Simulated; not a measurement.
# Cs2RbInF6: a trial structure relaxed, part 3 of 3

Where does Cs2RbInF6 go from the start given, structure listed in a database for this formula (Fm-3m, No. 225)?

DFT r2SCAN, scalar-relativistic, plane waves, PAW. Earlier steps stand in the parts before.

## (4) A run with other settings

Input file input.yaml:

```yaml
crystal:
  lattice:
    - [0.0, 4.731004751, 4.731004751]
    - [4.731004751, 0.0, 4.731004751]
    - [4.731004751, 4.731004751, 0.0]
  atoms:
    - { symbol: Cs, position: [0.75, 0.75, 0.75] }
    - { symbol: Cs, position: [0.25, 0.25, 0.25] }
    - { symbol: Rb, position: [0.5, 0.5, 0.5] }
    - { symbol: In, position: [0.0, 0.0, 0.0] }
    - { symbol: F, position: [0.7803559756, 0.2196440244, 0.2196440244] }
    - { symbol: F, position: [0.2196440244, 0.2196440244, 0.7803559756] }
    - { symbol: F, position: [0.2196440244, 0.7803559756, 0.7803559756] }
    - { symbol: F, position: [0.2196440244, 0.7803559756, 0.2196440244] }
    - { symbol: F, position: [0.7803559756, 0.2196440244, 0.7803559756] }
    - { symbol: F, position: [0.7803559756, 0.7803559756, 0.2196440244] }
basis:
  ecutwfc: 500
kpoints:
  mp_grid: { grid: [1, 1, 1] }
hamiltonian:
  xc: r2scan
scf:
  occupations: { method: gaussian, width: 0.02 }
  max_iter: 50
output:
  forces: true
  eigenvalues: true
  stress: true
```

On the command line:

```
$ dft run input.yaml --threads 1 --pin off --max-ram 2560MiB --backend cpu --events-out ev --progress --plain --runs-dir out
```

The program printed (excerpt; [...] marks lines left out):

```text
Warning: RAYON_NUM_THREADS=1 ignored (pool sized by the plan → 1); use --threads N
[...]
Pseudopotentials: kind: paw
Pseudopotential: Cs, paw, valence charge 9, recommended cutoff 500 eV (meta_gga), Cs.paw
Pseudopotential: Rb, paw, valence charge 9, recommended cutoff 500 eV (meta_gga), Rb.paw
Pseudopotential: In, paw, valence charge 13, recommended cutoff 500 eV (meta_gga), In.paw
[...]
  atom   4  In     0.00000000     0.00000000     0.00000000
  atom   5  F     -0.17630371     0.00000000     0.00000000
  atom   6  F      0.00000000    -0.00000000    -0.17630371
  atom   7  F      0.17630371     0.00000000     0.00000000
  atom   8  F      0.00000000    -0.17630371     0.00000000
[...]
--- Stress (GPa, compression-positive) ---
        2.645157      -0.000000      -0.000000
       -0.000000       2.645157       0.000000
       -0.000000      -0.000000       2.645157
  P = ⅓ Tr σ = 2.6452 GPa (26.452 kbar)
--- Band table (eV) ---
[...]
```

Wall time 4.9 s (1 thread of Arm Neoverse V2, shared host); peak memory 0.88 GiB.

## (5) Can this result be trusted?

The run converged and reported no error. Convergence says nothing about whether the input makes sense.

The suspect setting: kpoints.mp_grid.grid is [1, 1, 1]. Band dispersion is ignored when only one k-point is used.

The way back: set kpoints.mp_grid.grid to [4, 4, 4].

| run | ending | energy change | pressure (GPa) | gap (eV) | force (eV/Å) | cycles | time |
| --- | --- | --- | --- | --- | --- | --- | --- |
| step 3 | converged | 0 | 0.0 | 6.36 | 0.00 | - | 61 s |
| altered | converged | +148.2 meV/atom | 2.6 | 6.46 | 0.18 | 7 | 4.9 s |

Changing the k-point mesh moves the energy by +148.2 meV/atom, and the pressure goes from 0.0 to 2.6 GPa, the gap on the mesh goes from 6.36 to 6.46 eV and the largest force goes from 0.00 to 0.18 eV/Å. Sampling errors of the energy have no fixed sign. A gap read on a mesh depends on which points the mesh holds, and a coarse mesh shifts the density too.

## (6) Results

What follows sums up all 3 parts. Changes of volume or cell count from the first structure of part 1.

Formation energies count from the elements, computed with the same settings in runs not shown here.

```
                          quantity                                                                      value
               cell (conventional)  a = 9.462 Å, b = 9.462 Å, c = 9.462 Å, α = 90.00°, β = 90.00°, γ = 90.00°
                       space group                                                            Fm-3m (No. 225)
                            volume                                                              21.18 Å³/atom
                   gap on the mesh                                                                    6.36 eV
formation energy from the elements                                                             -2.995 eV/atom
```

**Reading.** The space group stayed Fm-3m, and from the first guess the volume went from 22.39 to 21.18 Å³/atom. With -3.00 eV/atom it lies under the elements, which doesn't yet make it stable against other compounds of them.

The gaps are Kohn-Sham values of a semilocal functional, not quasiparticle or optical gaps. Such gaps usually fall short of the measured ones. Spin-orbit coupling is left out, though the cell holds In; it can move the gap.
